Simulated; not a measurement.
## Nudged elastic band run: Re₈B₁₆H

Input file:

```yaml
crystal:
  lattice:
    - [5.813524, 0.0, 0.0]
    - [-2.906762, 5.034659, 0.0]
    - [0.0, 0.0, 17.758557]
  atoms:
    - { symbol: Re, position: [0.33423797, 0.16428664, 0.34041638] }
    - { symbol: Re, position: [0.16706534, 0.33375579, 0.12714941] }
    - { symbol: B, position: [0.33349535, 0.16608553, 0.21497885] }
    - { symbol: B, position: [0.15831761, 0.30868259, 0.41104212] }
    - { symbol: B, position: [0.3333333, 0.1666667, 0.0563109] }
    - { symbol: B, position: [0.1679033, 0.33432193, 0.25358427] }
    - { symbol: Re, position: [0.33364669, 0.66635885, 0.34507555] }
    - { symbol: Re, position: [0.16691631, 0.83307877, 0.12679226] }
    - { symbol: B, position: [0.3336255, 0.66637385, 0.21785214] }
    - { symbol: B, position: [0.15391894, 0.8461072, 0.41416836] }
    - { symbol: B, position: [0.3333333, 0.6666667, 0.0563109] }
    - { symbol: B, position: [0.16774659, 0.83225642, 0.25265045] }
    - { symbol: Re, position: [0.83397552, 0.16603331, 0.34161605] }
    - { symbol: Re, position: [0.66727479, 0.3327253, 0.12606658] }
    - { symbol: B, position: [0.83348941, 0.16652776, 0.21551181] }
    - { symbol: B, position: [0.66569288, 0.33430874, 0.40922812] }
    - { symbol: B, position: [0.8333333, 0.1666667, 0.0563109] }
    - { symbol: B, position: [0.66701772, 0.3329708, 0.25108697] }
    - { symbol: Re, position: [0.83571979, 0.66576841, 0.34041675] }
    - { symbol: Re, position: [0.66624437, 0.83293658, 0.12715074] }
    - { symbol: B, position: [0.83391038, 0.66650172, 0.21497943] }
    - { symbol: B, position: [0.69132605, 0.8416921, 0.41104167] }
    - { symbol: B, position: [0.8333333, 0.6666667, 0.0563109] }
    - { symbol: B, position: [0.66567412, 0.832092, 0.25358516] }
    - { symbol: H, position: [0.27523285, 0.72476585, 0.44440197] }
basis:
  ecutwfc: 420.0
kpoints:
  mp_grid: { grid: [4, 4, 1] }
hamiltonian:
  xc: pbe
scf:
  occupations: { method: fermi_dirac, width: 0.05 }
  lower_state_search: "off"
neb:
  images: 5
  f_tol: 0.03
  initial_path: idpp
  max_iterations: 34
  optimiser: fire
  constraints: [{ sites: [4, 10, 16, 22] }]
  final_atoms:
    - { symbol: Re, position: [0.33397548, 0.16603331, 0.34161605] }
    - { symbol: Re, position: [0.16727475, 0.3327253, 0.12606658] }
    - { symbol: B, position: [0.33348937, 0.16652776, 0.21551181] }
    - { symbol: B, position: [0.16569284, 0.33430874, 0.40922812] }
    - { symbol: B, position: [0.3333333, 0.1666667, 0.0563109] }
    - { symbol: B, position: [0.16701768, 0.3329708, 0.25108697] }
    - { symbol: Re, position: [0.33571975, 0.66576841, 0.34041675] }
    - { symbol: Re, position: [0.16624433, 0.83293658, 0.12715074] }
    - { symbol: B, position: [0.33391034, 0.66650172, 0.21497943] }
    - { symbol: B, position: [0.19132601, 0.8416921, 0.41104167] }
    - { symbol: B, position: [0.3333333, 0.6666667, 0.0563109] }
    - { symbol: B, position: [0.16567408, 0.832092, 0.25358516] }
    - { symbol: Re, position: [0.83423793, 0.16428664, 0.34041638] }
    - { symbol: Re, position: [0.6670653, 0.33375579, 0.12714941] }
    - { symbol: B, position: [0.83349531, 0.16608553, 0.21497885] }
    - { symbol: B, position: [0.65831757, 0.30868259, 0.41104212] }
    - { symbol: B, position: [0.8333333, 0.1666667, 0.0563109] }
    - { symbol: B, position: [0.66790326, 0.33432193, 0.25358427] }
    - { symbol: Re, position: [0.83364665, 0.66635885, 0.34507555] }
    - { symbol: Re, position: [0.66691627, 0.83307877, 0.12679226] }
    - { symbol: B, position: [0.83362546, 0.66637385, 0.21785214] }
    - { symbol: B, position: [0.6539189, 0.8461072, 0.41416836] }
    - { symbol: B, position: [0.8333333, 0.6666667, 0.0563109] }
    - { symbol: B, position: [0.66774655, 0.83225642, 0.25265045] }
    - { symbol: H, position: [0.77523281, 0.72476585, 0.44440197] }
  order_check: true
```

Run as:

```bash
$ dft run input.yaml --threads 4 --pin off --max-ram 10240MiB --backend cpu --events-out ev --progress --plain --runs-dir out
```

Output, in part (warnings, iteration lines):

```
NEB end point (image 6): max|allowed force component| = 1.578e-2 eV/Å (the criterion of neb.relax_end_points is 1.000e-2)
NEB iter   1: max|band force component| = 5.584e0 eV/Å  barrier→ = 1.5260 eV  barrier← = 1.5260 eV  Δτ_max = 0.0844 Å  (80 SCF iters)
NEB iter   2: max|band force component| = 4.005e0 eV/Å  barrier→ = 1.0939 eV  barrier← = 1.0939 eV  Δτ_max = 0.1435 Å  (45 SCF iters)
NEB iter   3: max|band force component| = 2.326e0 eV/Å  barrier→ = 0.7409 eV  barrier← = 0.7409 eV  Δτ_max = 0.0353 Å  (48 SCF iters)
NEB iter   4: max|band force component| = 2.221e0 eV/Å  barrier→ = 0.6029 eV  barrier← = 0.6029 eV  Δτ_max = 0.0694 Å  (40 SCF iters)
NEB iter   5: max|band force component| = 1.880e0 eV/Å  barrier→ = 0.3758 eV  barrier← = 0.3758 eV  Δτ_max = 0.0981 Å  (42 SCF iters)
NEB iter   6: max|band force component| = 1.528e0 eV/Å  barrier→ = 0.2254 eV  barrier← = 0.2254 eV  Δτ_max = 0.0232 Å  (43 SCF iters)
NEB iter   7: max|band force component| = 9.046e-1 eV/Å  barrier→ = 0.2100 eV  barrier← = 0.2100 eV  Δτ_max = 0.0330 Å  (38 SCF iters)
NEB iter   8: max|band force component| = 1.386e0 eV/Å  barrier→ = 0.1844 eV  barrier← = 0.1844 eV  Δτ_max = 0.0207 Å  (39 SCF iters)
NEB iter   9: max|band force component| = 8.517e-1 eV/Å  barrier→ = 0.1762 eV  barrier← = 0.1762 eV  Δτ_max = 0.0344 Å  (36 SCF iters)
NEB iter  10: max|band force component| = 9.036e-1 eV/Å  barrier→ = 0.1626 eV  barrier← = 0.1626 eV  Δτ_max = 0.0416 Å  (37 SCF iters)
NEB iter  11: max|band force component| = 8.786e-1 eV/Å  barrier→ = 0.1485 eV  barrier← = 0.1485 eV  Δτ_max = 0.0483 Å  (37 SCF iters)
NEB iter  12: max|band force component| = 5.045e-1 eV/Å  barrier→ = 0.1386 eV  barrier← = 0.1386 eV  Δτ_max = 0.0591 Å  (40 SCF iters)
NEB iter  13: max|band force component| = 7.386e-1 eV/Å  barrier→ = 0.1344 eV  barrier← = 0.1344 eV  Δτ_max = 0.0119 Å  (41 SCF iters)
NEB iter  14: max|band force component| = 4.307e-1 eV/Å  barrier→ = 0.1334 eV  barrier← = 0.1334 eV  CI = image 1  Δτ_max = 0.0203 Å  (31 SCF iters)
NEB iter  15: max|band force component| = 4.834e-1 eV/Å  barrier→ = 0.1317 eV  barrier← = 0.1317 eV  CI = image 1  Δτ_max = 0.0079 Å  (33 SCF iters)
NEB iter  16: max|band force component| = 4.252e-1 eV/Å  barrier→ = 0.1312 eV  barrier← = 0.1312 eV  CI = image 1  Δτ_max = 0.0143 Å  (30 SCF iters)
NEB iter  17: max|band force component| = 4.811e-1 eV/Å  barrier→ = 0.1304 eV  barrier← = 0.1304 eV  CI = image 1  Δτ_max = 0.0225 Å  (32 SCF iters)
NEB iter  18: max|band force component| = 4.700e-1 eV/Å  barrier→ = 0.1295 eV  barrier← = 0.1295 eV  CI = image 1  Δτ_max = 0.0305 Å  (33 SCF iters)
NEB iter  19: max|band force component| = 3.248e-1 eV/Å  barrier→ = 0.1286 eV  barrier← = 0.1286 eV  CI = image 1  Δτ_max = 0.0359 Å  (35 SCF iters)
NEB iter  20: max|band force component| = 3.450e-1 eV/Å  barrier→ = 0.1280 eV  barrier← = 0.1280 eV  CI = image 1  Δτ_max = 0.0374 Å  (36 SCF iters)
NEB iter  21: max|band force component| = 2.631e-1 eV/Å  barrier→ = 0.1274 eV  barrier← = 0.1274 eV  CI = image 1  Δτ_max = 0.0423 Å  (36 SCF iters)
NEB iter  22: max|band force component| = 1.511e-1 eV/Å  barrier→ = 0.1268 eV  barrier← = 0.1268 eV  CI = image 1  Δτ_max = 0.0035 Å  (36 SCF iters)
NEB iter  23: max|band force component| = 1.536e-1 eV/Å  barrier→ = 0.1267 eV  barrier← = 0.1267 eV  CI = image 1  Δτ_max = 0.0062 Å  (25 SCF iters)
NEB iter  24: max|band force component| = 1.516e-1 eV/Å  barrier→ = 0.1265 eV  barrier← = 0.1265 eV  CI = image 1  Δτ_max = 0.0028 Å  (29 SCF iters)
NEB iter  25: max|band force component| = 1.436e-1 eV/Å  barrier→ = 0.1264 eV  barrier← = 0.1264 eV  CI = image 1  Δτ_max = 0.0052 Å  (24 SCF iters)
NEB iter  26: max|band force component| = 1.330e-1 eV/Å  barrier→ = 0.1263 eV  barrier← = 0.1263 eV  CI = image 1  Δτ_max = 0.0079 Å  (28 SCF iters)
NEB iter  27: max|band force component| = 1.249e-1 eV/Å  barrier→ = 0.1262 eV  barrier← = 0.1262 eV  CI = image 1  Δτ_max = 0.0107 Å  (28 SCF iters)
NEB iter  28: max|band force component| = 1.173e-1 eV/Å  barrier→ = 0.1260 eV  barrier← = 0.1260 eV  CI = image 1  Δτ_max = 0.0126 Å  (31 SCF iters)
NEB iter  29: max|band force component| = 1.153e-1 eV/Å  barrier→ = 0.1259 eV  barrier← = 0.1259 eV  CI = image 1  Δτ_max = 0.0138 Å  (31 SCF iters)
NEB iter  30: max|band force component| = 8.657e-2 eV/Å  barrier→ = 0.1257 eV  barrier← = 0.1257 eV  CI = image 1  Δτ_max = 0.0171 Å  (31 SCF iters)
NEB iter  31: max|band force component| = 9.506e-2 eV/Å  barrier→ = 0.1255 eV  barrier← = 0.1255 eV  CI = image 1  Δτ_max = 0.0212 Å  (32 SCF iters)
NEB iter  32: max|band force component| = 5.371e-2 eV/Å  barrier→ = 0.1253 eV  barrier← = 0.1253 eV  CI = image 1  Δτ_max = 0.0241 Å  (32 SCF iters)
NEB iter  33: max|band force component| = 5.908e-2 eV/Å  barrier→ = 0.1251 eV  barrier← = 0.1251 eV  CI = image 1  Δτ_max = 0.0254 Å  (34 SCF iters)
NEB iter  34: max|band force component| = 1.253e-1 eV/Å  barrier→ = 0.1250 eV  barrier← = 0.1250 eV  CI = image 1  Δτ_max = 0.0051 Å  (35 SCF iters)
Error: NEB band did not converge after 34 iterations: max|band force component| = 1.25e-1 eV/Å (threshold 3.0e-2); raise `neb.max_iterations` in a new run, which can start from the last band evaluated (`neb.initial_path`, with `crystal.atoms` and `neb.final_atoms` set to its first and last images), …
```

It did not converge within its limit. The band didn't meet its force threshold, so its energies are provisional: the largest band force was still 0.13 eV/Å, and over the last iterations the top stayed at 0.13 eV. Inner images lie below an end point, which means an intermediate or an end that isn't the lowest structure nearby. Limits of this set-up: coarse k mesh, thin slab, slab without dipole correction.

Final band (atoms are numbered from 1 in the order of the input):

```
image  path coordinate (Å)  energy (eV)  Re7–H25 (Å)  Re19–H25 (Å)
    0                 0.00        0.000         1.86          3.03
    1                 0.54        0.125         1.78          3.43
    2                 1.31        0.033         1.90          2.92
    3                 2.08       -0.131         2.71          3.12
    4                 2.84       -0.576         3.27          3.21
    5                 3.60       -0.049         3.15          2.62
    6                 4.35        0.000         3.03          1.86
```

The run took 47 min on 4 threads of Arm Neoverse V2, on a shared host, peak memory 3.5 GiB.
